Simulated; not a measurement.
# C5H8CuFN2: single points with varied inputs

How do the results and run time of C5H8CuFN2 respond when the settings are drawn wide?

Method: the settings change from run to run; program: unnamed code, Gaussian basis.

**1. The relaxed structure**

An earlier PBE0-D4 in a triple-zeta def2 set relaxation fixed the geometry.

SMILES `Cn1ccn(C)[c+]1[Cu-][F]`, 17 atoms, charge 0, spin multiplicity 1.

Atoms are counted from 1 here; the program's logs count them from 0.

Bond lengths: C1–N2 1.444 Å, C1–H10 1.091 Å, C1–H11 1.091 Å, C1–H12 1.089 Å, N2–C3 1.374 Å, N2–C7 1.352 Å, C3–C4 1.350 Å, C3–H13 1.077 Å, C4–N5 1.374 Å, C4–H14 1.077 Å, N5–C6 1.444 Å, N5–C7 1.352 Å, C6–H15 1.091 Å, C6–H16 1.091 Å, C6–H17 1.089 Å, C7–Cu8 1.864 Å, Cu8–F9 1.773 Å. Angles: N2–C1–H10 110.5°, N2–C1–H11 110.4°, N2–C1–H12 108.1°, H10–C1–H11 109.4°, H10–C1–H12 109.2°, H11–C1–H12 109.3°, C1–N2–C3 124.5°, C1–N2–C7 124.0°, C3–N2–C7 111.5°, N2–C3–C4 106.5°, N2–C3–H13 122.7°, C4–C3–H13 130.8°, C3–C4–N5 106.5°, C3–C4–H14 130.8°, N5–C4–H14 122.7°, C4–N5–C6 124.5°, C4–N5–C7 111.5°, C6–N5–C7 124.0° and more.

As a file:

```
C     2.1044   -0.8745   -0.8795
N     0.7324   -0.4616   -0.6982
C    -0.2508   -0.5885   -1.6491
C    -1.3796   -0.0878   -1.1033
N    -1.0495    0.3296    0.1631
C    -1.9762    0.9282    1.0951
C     0.2564    0.1059    0.4330
Cu    1.1856    0.4912    2.0023
F     2.0689    0.8575    3.4954
H     2.5675   -0.3130   -1.6926
H     2.1539   -1.9418   -1.1012
H     2.6423   -0.6746    0.0458
H    -0.0697   -1.0174   -2.6200
H    -2.3742    0.0038   -1.5056
H    -2.7817    0.2313    1.3324
H    -2.3990    1.8428    0.6763
H    -1.4306    1.1691    2.0060
```

**2. B3LYP5/ANO-RCC-VTZP**

Set apart from the defaults: charge -1, multiplicity 2.

Input file in.yaml:

```yaml
crystal:
  periodic: [false, false, false]
  atoms:
    - {symbol: C, position_ang: [2.104425, -0.874549, -0.879492]}
    - {symbol: N, position_ang: [0.732432, -0.461646, -0.698242]}
    - {symbol: C, position_ang: [-0.250786, -0.588481, -1.649068]}
    - {symbol: C, position_ang: [-1.379624, -0.087775, -1.103295]}
    - {symbol: N, position_ang: [-1.049499, 0.329582, 0.163074]}
    - {symbol: C, position_ang: [-1.976183, 0.928189, 1.095077]}
    - {symbol: C, position_ang: [0.256438, 0.105858, 0.432995]}
    - {symbol: Cu, position_ang: [1.185571, 0.491152, 2.002350]}
    - {symbol: F, position_ang: [2.068900, 0.857487, 3.495426]}
    - {symbol: H, position_ang: [2.567488, -0.313045, -1.692636]}
    - {symbol: H, position_ang: [2.153890, -1.941810, -1.101155]}
    - {symbol: H, position_ang: [2.642252, -0.674593, 0.045820]}
    - {symbol: H, position_ang: [-0.069705, -1.017431, -2.619981]}
    - {symbol: H, position_ang: [-2.374229, 0.003849, -1.505577]}
    - {symbol: H, position_ang: [-2.781721, 0.231295, 1.332382]}
    - {symbol: H, position_ang: [-2.399039, 1.842809, 0.676339]}
    - {symbol: H, position_ang: [-1.430609, 1.169128, 2.005983]}
basis:
  gaussian: {orbitals: ANO-RCC-VTZP}
total_charge: -1
magnetization: {spin_polarized: true, initial_magnetization: 1}
hamiltonian: {xc: {name: B3LYP5}}
output: {forces: true}
```

Run with:

```bash
dft run in.yaml --threads 4 --pin off --events-out ev --progress --plain --max-ram 66560MiB --backend cuda --devices 0, --max-vram 37GiB
```

What it wrote (excerpt; [...] marks lines left out):

```text
Functional definition: B3LYP5
  name "B3LYP5"
  cite "Stephens, Devlin, Chabalowski & Frisch, J. Phys. Chem. 98, 11623 (1994) doi:10.1021/j100096a001"
  cite "Becke, Phys. Rev. A 38, 3098 (1988) doi:10.1103/PhysRevA.38.3098"
  cite "Lee, Yang & Parr, Phys. Rev. B 37, 785 (1988) doi:10.1103/PhysRevB.37.785"
  cite "Vosko, Wilk & Nusair, Can. J. Phys. 58, 1200 (1980) doi:10.1139/p80-159"
[...]
2812 factors; their error is unknown
[...]
mean field -56046.40271666 eV, -2059.6673102210 hartree, gradient 1.5e-5 eV, S^2 0.750066; 10 other end points of the search recorded, 0 dependent functions left out
[...]
reference -56046.40301420 eV, -2059.6673211555 hartree; 46, 45 occupied and 365, 366 virtual orbitals, 2812 factors
Total energy: -56046.40301420 eV, -2059.6673211555 hartree
Relativity: scalar
Atom 0 at     2.104425    -0.874549    -0.879492 Å, force     0.280791    -0.063826     0.030191 eV/Å
Atom 1 at     0.732432    -0.461646    -0.698242 Å, force     0.176902    -0.026932     0.043333 eV/Å
Atom 2 at    -0.250786    -0.588481    -1.649068 Å, force    -0.125166    -0.085497    -0.296916 eV/Å
Atom 3 at    -1.379624    -0.087775    -1.103295 Å, force    -0.203711    -0.049631    -0.259531 eV/Å
Atom 4 at    -1.049499     0.329582     0.163074 Å, force    -0.058680     0.073432     0.157668 eV/Å
Atom 5 at    -1.976183     0.928189     1.095077 Å, force    -0.129289     0.124342     0.227279 eV/Å
Atom 6 at     0.256438     0.105858     0.432995 Å, force     0.080886     0.035270     0.137247 eV/Å
Atom 7 at     1.185571     0.491152     2.002350 Å, force    -0.071064    -0.029680    -0.120518 eV/Å
Atom 8 at     2.068900     0.857487     3.495426 Å, force     0.153097     0.063360     0.258428 eV/Å
Atom 9 at     2.567488    -0.313045    -1.692636 Å, force     0.016218    -0.043640    -0.054740 eV/Å
Atom 10 at     2.153890    -1.941810    -1.101155 Å, force     0.025849    -0.011164    -0.064366 eV/Å
Atom 11 at     2.642252    -0.674593     0.045820 Å, force    -0.019415    -0.021062    -0.070860 eV/Å
Atom 12 at    -0.069705    -1.017431    -2.619981 Å, force    -0.007731     0.028282     0.068601 eV/Å
Atom 13 at    -2.374229     0.003849    -1.505577 Å, force     0.067358    -0.003557     0.031985 eV/Å
Atom 14 at    -2.781721     0.231295     1.332382 Å, force    -0.062442     0.025185    -0.024167 eV/Å
Atom 15 at    -2.399039     1.842809     0.676339 Å, force    -0.069683    -0.006164    -0.009993 eV/Å
Atom 16 at    -1.430609     1.169128     2.005983 Å, force    -0.053920    -0.008718    -0.053642 eV/Å
Dipole moment:     0.206117     0.085607     0.348463 e Å
```

It took 48 s on 1 × H100 (card shared with other runs) with 4 threads of AMD EPYC 7R13, shared host; peak host memory 1.8 GiB.

Largest force 0.334 eV/Å, ⟨S²⟩ 0.750.

**3. wB97X-V/cc-pVTZ-DK**

Set apart from the defaults: a point charge of -1.00 e beside it, high accuracy.

Changes to in.yaml since step 2:

```diff
@@ -21,6 +21,4 @@
 basis:
-  gaussian: {orbitals: ANO-RCC-VTZP}
-total_charge: -1
-magnetization: {spin_polarized: true, initial_magnetization: 1}
-hamiltonian: {xc: {name: B3LYP5}}
-output: {forces: true}
+  gaussian: {orbitals: cc-pVTZ-DK, point_charges: [{charge: -1.00, position_ang: [5.730, -0.490, 0.117]}]}
+hamiltonian: {xc: {name: wB97X-V}}
+accuracy: high
```

The command is unchanged.

What it wrote (excerpt; [...] marks lines left out):

```text
Functional definition: wB97X-V
  name "wB97X-V"
  cite "Mardirossian & Head-Gordon, Phys. Chem. Chem. Phys. 16, 9904 (2014) doi:10.1039/C3CP54374A"
  cite "Becke, J. Chem. Phys. 107, 8554 (1997) doi:10.1063/1.475007"
  cite "Vydrov & Van Voorhis, J. Chem. Phys. 133, 244103 (2010) doi:10.1063/1.3521275"
[...]
      + integral(e_c_pw_opposite_spin*poly(b97_u_opposite, cos0, cos1)) + vv10(b, c)
7598 factors; integrals over basis functions are off by at most 7.2e-8 eV
730 factors; integrals over basis functions are off by at most 1.8e-9 eV
[...]
mean field -56046.26095435 eV, -2059.6621005524 hartree, gradient 6.3e-8 eV, S^2 0.000000; 0 other end points of the search recorded, 0 dependent functions left out
reference -56046.26095407 eV, -2059.6621005419 hartree; 45, 45 occupied and 375, 375 virtual orbitals, 7598 factors
Total energy: -56046.26095407 eV, -2059.6621005419 hartree
Relativity: scalar
```

Wall time 30 s (1 × H100 (card shared with other runs) with 4 threads of AMD EPYC 7R13, shared host); peak host memory 2 GiB.

**4. PBE0-DH/cc-pVTZ-DK**

Set apart from the defaults: atoms shaken by 0.08 Å.

Input file in.yaml:

```yaml
crystal:
  periodic: [false, false, false]
  atoms:
    - {symbol: C, position_ang: [2.104730, -0.819349, -0.827441]}
    - {symbol: N, position_ang: [0.643913, -0.392468, -0.639222]}
    - {symbol: C, position_ang: [-0.188335, -0.503604, -1.624623]}
    - {symbol: C, position_ang: [-1.371907, -0.166590, -1.295002]}
    - {symbol: N, position_ang: [-1.061178, 0.391315, 0.194161]}
    - {symbol: C, position_ang: [-1.864318, 0.884854, 1.241286]}
    - {symbol: C, position_ang: [0.212830, 0.076798, 0.469810]}
    - {symbol: Cu, position_ang: [1.241463, 0.607464, 2.009287]}
    - {symbol: F, position_ang: [2.076409, 0.974735, 3.376275]}
    - {symbol: H, position_ang: [2.515226, -0.370928, -1.689764]}
    - {symbol: H, position_ang: [2.128695, -1.940432, -0.971601]}
    - {symbol: H, position_ang: [2.502691, -0.745806, 0.078319]}
    - {symbol: H, position_ang: [-0.066621, -0.955307, -2.578898]}
    - {symbol: H, position_ang: [-2.237392, -0.079934, -1.613360]}
    - {symbol: H, position_ang: [-2.833262, 0.157619, 1.389795]}
    - {symbol: H, position_ang: [-2.441279, 1.929486, 0.711450]}
    - {symbol: H, position_ang: [-1.330910, 1.172877, 1.968942]}
basis:
  gaussian: {orbitals: cc-pVTZ-DK}
hamiltonian: {xc: {name: PBE0-DH}}
```

The command is unchanged.

What it wrote (excerpt; [...] marks lines left out):

```text
Functional definition: PBE0-DH
  name "PBE0-DH"
  cite "Brémond & Adamo, J. Chem. Phys. 135, 024106 (2011) doi:10.1063/1.3604569"
  cite "Perdew, Burke & Ernzerhof, Phys. Rev. Lett. 77, 3865 (1996) doi:10.1103/PhysRevLett.77.3865"
[...]
2530 factors; integrals over basis functions are off by at most 9.7e-4 eV
[...]
mean field -56018.84430851 eV, -2058.6545574012 hartree, gradient 2.7e-6 eV, S^2 0.000000; 0 other end points of the search recorded, 0 dependent functions left out
13 core orbitals not correlated: weight in the atoms' cores, before any rotation towards them, 1.000 or more for the frozen orbitals, at most 0.000 for the correlated occupied ones
reference -56018.84434048 eV, -2058.6545585760 hartree; 32, 32 occupied and 375, 375 virtual orbitals, 2530 factors
second order -81.34742984 eV of doubles, -0.00000000 eV of singles
Total energy: -56029.01276921 eV, -2059.0282414395 hartree
Relativity: scalar
```

Run time: 12 s. Hardware: 1 × H100 (card shared with other runs) with 4 threads of AMD EPYC 7R13, shared host; peak host memory 2.1 GiB.

**5. wB97X-V/def2-TZVPD**

This run has atoms shaken by 0.15 Å.

Input file in.yaml:

```yaml
crystal:
  periodic: [false, false, false]
  atoms:
    - {symbol: C, position_ang: [2.036173, -0.819881, -0.788826]}
    - {symbol: N, position_ang: [0.528627, -0.404196, -0.921813]}
    - {symbol: C, position_ang: [-0.150175, -0.471051, -1.515712]}
    - {symbol: C, position_ang: [-1.518624, 0.317344, -1.037447]}
    - {symbol: N, position_ang: [-1.017968, 0.397865, -0.010000]}
    - {symbol: C, position_ang: [-1.865476, 0.774302, 1.101275]}
    - {symbol: C, position_ang: [0.282670, 0.466080, 0.572796]}
    - {symbol: Cu, position_ang: [1.186413, 0.736046, 2.148215]}
    - {symbol: F, position_ang: [1.828832, 1.086902, 3.473258]}
    - {symbol: H, position_ang: [2.465360, -0.353119, -1.753470]}
    - {symbol: H, position_ang: [2.149905, -1.991536, -1.020967]}
    - {symbol: H, position_ang: [2.658775, -0.734646, 0.101672]}
    - {symbol: H, position_ang: [-0.151511, -1.227978, -2.274709]}
    - {symbol: H, position_ang: [-2.526057, 0.041327, -1.624146]}
    - {symbol: H, position_ang: [-2.811441, 0.275102, 1.433161]}
    - {symbol: H, position_ang: [-2.102817, 1.737634, 0.803142]}
    - {symbol: H, position_ang: [-1.306975, 1.143379, 1.903504]}
basis:
  gaussian: {orbitals: def2-TZVPD}
hamiltonian: {xc: {name: wB97X-V}}
output: {forces: true}
```

Launched as before.

What it wrote (excerpt; [...] marks lines left out):

```text
Functional definition: wB97X-V
  name "wB97X-V"
  cite "Mardirossian & Head-Gordon, Phys. Chem. Chem. Phys. 16, 9904 (2014) doi:10.1039/C3CP54374A"
  cite "Becke, J. Chem. Phys. 107, 8554 (1997) doi:10.1063/1.475007"
  cite "Vydrov & Van Voorhis, J. Chem. Phys. 133, 244103 (2010) doi:10.1063/1.3521275"
[...]
      + integral(e_c_pw_opposite_spin*poly(b97_u_opposite, cos0, cos1)) + vv10(b, c)
2371 factors; their error is unknown
707 factors; integrals over basis functions are off by at most 2.4e-5 eV
[...]
mean field -55630.26710647 eV, -2044.3746086134 hartree, gradient 5.0e-5 eV, S^2 0.000000; 0 other end points of the search recorded, 0 dependent functions left out
[...]
reference -55630.26710320 eV, -2044.3746084933 hartree; 45, 45 occupied and 374, 374 virtual orbitals, 2371 factors
Total energy: -55630.26710320 eV, -2044.3746084933 hartree
[...]
Atom 7 at     1.186413     0.736046     2.148215 Å, force    -4.793138    -2.512097    -9.993749 eV/Å
Atom 8 at     1.828832     1.086902     3.473258 Å, force     4.975237     2.574064    10.124624 eV/Å
Atom 9 at     2.465360    -0.353119    -1.753470 Å, force    -0.171276    -0.405993     1.847726 eV/Å
Atom 10 at     2.149905    -1.991536    -1.020967 Å, force    -0.789760     2.322419     0.364315 eV/Å
Atom 11 at     2.658775    -0.734646     0.101672 Å, force    -1.034648     1.119993     0.314611 eV/Å
Atom 12 at    -0.151511    -1.227978    -2.274709 Å, force    -0.755740    -0.121787    -1.883148 eV/Å
Atom 13 at    -2.526057     0.041327    -1.624146 Å, force     2.214530     1.044156     2.448037 eV/Å
Atom 14 at    -2.811441     0.275102     1.433161 Å, force     1.219818    -0.467354    -0.900454 eV/Å
Atom 15 at    -2.102817     1.737634     0.803142 Å, force    -1.907806     2.218427    -0.792977 eV/Å
Atom 16 at    -1.306975     1.143379     1.903504 Å, force     1.157216    -0.770784     1.927483 eV/Å
Dipole moment:    -0.743300    -0.659984    -1.575966 e Å
```

It took 14 s on 1 × H100 (card shared with other runs) with 4 threads of AMD EPYC 7R13, shared host; peak host memory 1.1 GiB.

Largest force 88.548 eV/Å, dipole 8.95 D.

**6. B97/def2-TZVPD**

Set apart from the defaults: atoms shaken by 0.08 Å.

Input file in.yaml:

```yaml
crystal:
  periodic: [false, false, false]
  atoms:
    - {symbol: C, position_ang: [2.070582, -0.705647, -0.668562]}
    - {symbol: N, position_ang: [0.653150, -0.516381, -0.628252]}
    - {symbol: C, position_ang: [-0.114630, -0.567764, -1.695303]}
    - {symbol: C, position_ang: [-1.428964, -0.026820, -1.097939]}
    - {symbol: N, position_ang: [-1.177374, 0.407003, 0.189400]}
    - {symbol: C, position_ang: [-1.902516, 0.995083, 1.169000]}
    - {symbol: C, position_ang: [0.372379, 0.118100, 0.419638]}
    - {symbol: Cu, position_ang: [1.336479, 0.594967, 1.940868]}
    - {symbol: F, position_ang: [1.986354, 0.775058, 3.424944]}
    - {symbol: H, position_ang: [2.599710, -0.329614, -1.805841]}
    - {symbol: H, position_ang: [2.038706, -2.002297, -1.071802]}
    - {symbol: H, position_ang: [2.499042, -0.642841, -0.068290]}
    - {symbol: H, position_ang: [0.004574, -0.970280, -2.577876]}
    - {symbol: H, position_ang: [-2.407490, 0.074037, -1.520232]}
    - {symbol: H, position_ang: [-3.004448, 0.174990, 1.384855]}
    - {symbol: H, position_ang: [-2.326145, 1.787035, 0.580873]}
    - {symbol: H, position_ang: [-1.552599, 1.155503, 1.947491]}
basis:
  gaussian: {orbitals: def2-TZVPD}
hamiltonian: {xc: {name: B97}}
```

Same command.

What it wrote (excerpt; [...] marks lines left out):

```text
Functional definition: B97
  name "B97"
  cite "Becke, J. Chem. Phys. 107, 8554 (1997) doi:10.1063/1.475007"
[...]
      + integral(e_c_pw_opposite_spin*poly(b97_u_opposite, cos0, cos1, cos2))
2371 factors; their error is unknown
[...]
mean field -55641.33742393 eV, -2044.7814352763 hartree, gradient 5.6e-5 eV, S^2 0.000000; 0 other end points of the search recorded, 0 dependent functions left out
reference -55641.33746588 eV, -2044.7814368181 hartree; 45, 45 occupied and 374, 374 virtual orbitals, 2371 factors
Total energy: -55641.33746588 eV, -2044.7814368181 hartree
```

Wall time 9 s (1 × H100 (card shared with other runs) with 4 threads of AMD EPYC 7R13, shared host); peak host memory 1 GiB.

**7. r2SCAN50/cc-pVDZ**

Set apart from the defaults: charge +1, multiplicity 2.

Input file in.yaml:

```yaml
crystal:
  periodic: [false, false, false]
  atoms:
    - {symbol: C, position_ang: [2.104425, -0.874549, -0.879492]}
    - {symbol: N, position_ang: [0.732432, -0.461646, -0.698242]}
    - {symbol: C, position_ang: [-0.250786, -0.588481, -1.649068]}
    - {symbol: C, position_ang: [-1.379624, -0.087775, -1.103295]}
    - {symbol: N, position_ang: [-1.049499, 0.329582, 0.163074]}
    - {symbol: C, position_ang: [-1.976183, 0.928189, 1.095077]}
    - {symbol: C, position_ang: [0.256438, 0.105858, 0.432995]}
    - {symbol: Cu, position_ang: [1.185571, 0.491152, 2.002350]}
    - {symbol: F, position_ang: [2.068900, 0.857487, 3.495426]}
    - {symbol: H, position_ang: [2.567488, -0.313045, -1.692636]}
    - {symbol: H, position_ang: [2.153890, -1.941810, -1.101155]}
    - {symbol: H, position_ang: [2.642252, -0.674593, 0.045820]}
    - {symbol: H, position_ang: [-0.069705, -1.017431, -2.619981]}
    - {symbol: H, position_ang: [-2.374229, 0.003849, -1.505577]}
    - {symbol: H, position_ang: [-2.781721, 0.231295, 1.332382]}
    - {symbol: H, position_ang: [-2.399039, 1.842809, 0.676339]}
    - {symbol: H, position_ang: [-1.430609, 1.169128, 2.005983]}
basis:
  gaussian: {orbitals: cc-pVDZ}
total_charge: 1
magnetization: {spin_polarized: true, initial_magnetization: 1}
hamiltonian: {xc: {name: r2SCAN50}}
output: {forces: true}
```

Run with:

```bash
dft run in.yaml --threads 4 --pin off --events-out ev --progress --plain --max-ram 66560MiB --backend cpu
```

What it wrote (excerpt; [...] marks lines left out):

```text
Functional definition: r2SCAN50
  name "r2SCAN50"
  cite "Bursch, Neugebauer, Ehlert & Grimme, J. Chem. Phys. 156, 134105 (2022) doi:10.1063/5.0086040"
  cite "Furness, Kaplan, Ning, Perdew & Sun, J. Phys. Chem. Lett. 11, 8208 (2020) doi:10.1021/acs.jpclett.0c02405"
  cite "Furness, Kaplan, Ning, Perdew & Sun, J. Phys. Chem. Lett. 11, 9248 (2020) doi:10.1021/acs.jpclett.0c03077"
  parent r2scan
[...]
1866 factors; integrals over basis functions are off by at most 1.2e-3 eV
[...]
mean field -55637.28740842 eV, -2044.6325999517 hartree, gradient 1.9e-5 eV, S^2 0.755059; 6 other end points of the search recorded, 0 dependent functions left out
[...]
reference -55637.28742469 eV, -2044.6326005496 hartree; 45, 44 occupied and 150, 151 virtual orbitals, 1866 factors
Total energy: -55637.28742469 eV, -2044.6326005496 hartree
[...]
Atom 7 at     1.185571     0.491152     2.002350 Å, force     1.502620     0.622872     2.539377 eV/Å
Atom 8 at     2.068900     0.857487     3.495426 Å, force    -0.926918    -0.384385    -1.567201 eV/Å
Atom 9 at     2.567488    -0.313045    -1.692636 Å, force    -0.039902    -0.013473     0.095181 eV/Å
Atom 10 at     2.153890    -1.941810    -1.101155 Å, force    -0.009831     0.084552     0.069840 eV/Å
Atom 11 at     2.642252    -0.674593     0.045820 Å, force     0.146084    -0.069772    -0.064912 eV/Å
Atom 12 at    -0.069705    -1.017431    -2.619981 Å, force     0.048205    -0.017876    -0.013241 eV/Å
Atom 13 at    -2.374229     0.003849    -1.505577 Å, force    -0.038944     0.021859     0.028710 eV/Å
Atom 14 at    -2.781721     0.231295     1.332382 Å, force     0.098347     0.036840     0.004139 eV/Å
Atom 15 at    -2.399039     1.842809     0.676339 Å, force     0.079470    -0.056556     0.048701 eV/Å
Atom 16 at    -1.430609     1.169128     2.005983 Å, force    -0.142898     0.069312     0.072268 eV/Å
Dipole moment:    -0.749528    -0.310471    -1.266676 e Å
```

Run time: 42 s. Hardware: 4 threads of AMD EPYC 7R13, shared host; peak memory 1.1 GiB.

Largest force 3.016 eV/Å, ⟨S²⟩ 0.755.

**8. MP2/def2-TZVPD**

Options: charge -1, multiplicity 2, correlated electrons set to outside_noble_gas, high accuracy.

Changes to in.yaml since step 7:

```diff
@@ -21,6 +21,8 @@
 basis:
-  gaussian: {orbitals: cc-pVDZ}
-total_charge: 1
+  gaussian: {orbitals: def2-TZVPD}
+total_charge: -1
 magnetization: {spin_polarized: true, initial_magnetization: 1}
-hamiltonian: {xc: {name: r2SCAN50}}
+hamiltonian: {xc: {name: HF}}
+correlation: {method: mp2, electrons: outside_noble_gas}
+accuracy: high
 output: {forces: true}
```

Run with:

```bash
dft run in.yaml --threads 4 --pin off --events-out ev --progress --plain --max-ram 66560MiB --backend cuda --devices 0, --max-vram 37GiB
```

What it wrote (excerpt; [...] marks lines left out):

```text
Functional definition: HF
  name "HF"
  cite "Fock, Z. Phys. 61, 126 (1930) doi:10.1007/BF01340294"
  parent pbe
[...]
7056 factors; integrals over basis functions are off by at most 4.0e-8 eV
[...]
mean field -55548.95120502 eV, -2041.3863043532 hartree, gradient 3.0e-8 eV, S^2 0.750508; 13 other end points of the search recorded, 0 dependent functions left out
17 core orbitals not correlated: weight in the atoms' cores, before any rotation towards them, 1.000 or more for the frozen orbitals, at most 0.000 for the correlated occupied ones
reference -55548.95120502 eV, -2041.3863043532 hartree; 29, 28 occupied and 373, 374 virtual orbitals, 7056 factors
second order -53.29169863 eV of doubles, -0.00000000 eV of singles
[...]
Total energy: -55602.24290366 eV, -2043.3447381555 hartree
Atom 0 at     2.104425    -0.874549    -0.879492 Å, force     0.110252    -0.006581     0.051111 eV/Å
[...]
Atom 7 at     1.185571     0.491152     2.002350 Å, force    -0.275318    -0.089078    -0.401995 eV/Å
Atom 8 at     2.068900     0.857487     3.495426 Å, force     0.038991    -0.011548    -0.004363 eV/Å
Atom 9 at     2.567488    -0.313045    -1.692636 Å, force    -0.020527     0.034036    -0.065897 eV/Å
Atom 10 at     2.153890    -1.941810    -1.101155 Å, force    -0.042045    -0.056170    -0.030391 eV/Å
Atom 11 at     2.642252    -0.674593     0.045820 Å, force    -0.013119    -0.010466    -0.033035 eV/Å
Atom 12 at    -0.069705    -1.017431    -2.619981 Å, force     0.044349    -0.016629    -0.014515 eV/Å
Atom 13 at    -2.374229     0.003849    -1.505577 Å, force     0.027733     0.004771     0.026698 eV/Å
Atom 14 at    -2.781721     0.231295     1.332382 Å, force     0.002171    -0.012737    -0.074642 eV/Å
Atom 15 at    -2.399039     1.842809     0.676339 Å, force    -0.004819    -0.042189    -0.061032 eV/Å
Atom 16 at    -1.430609     1.169128     2.005983 Å, force     0.023843    -0.010482    -0.015061 eV/Å
Dipole moment:     1.230309    -0.377262    -0.171329 e Å
```

Run time: 6.2 min. Hardware: 1 × H100 (card shared with other runs) with 4 threads of AMD EPYC 7R13, shared host; peak host memory 9.5 GiB.

Largest force 1.146 eV/Å, ⟨S²⟩ 0.751.

(Part 1 of 2 ends here.)
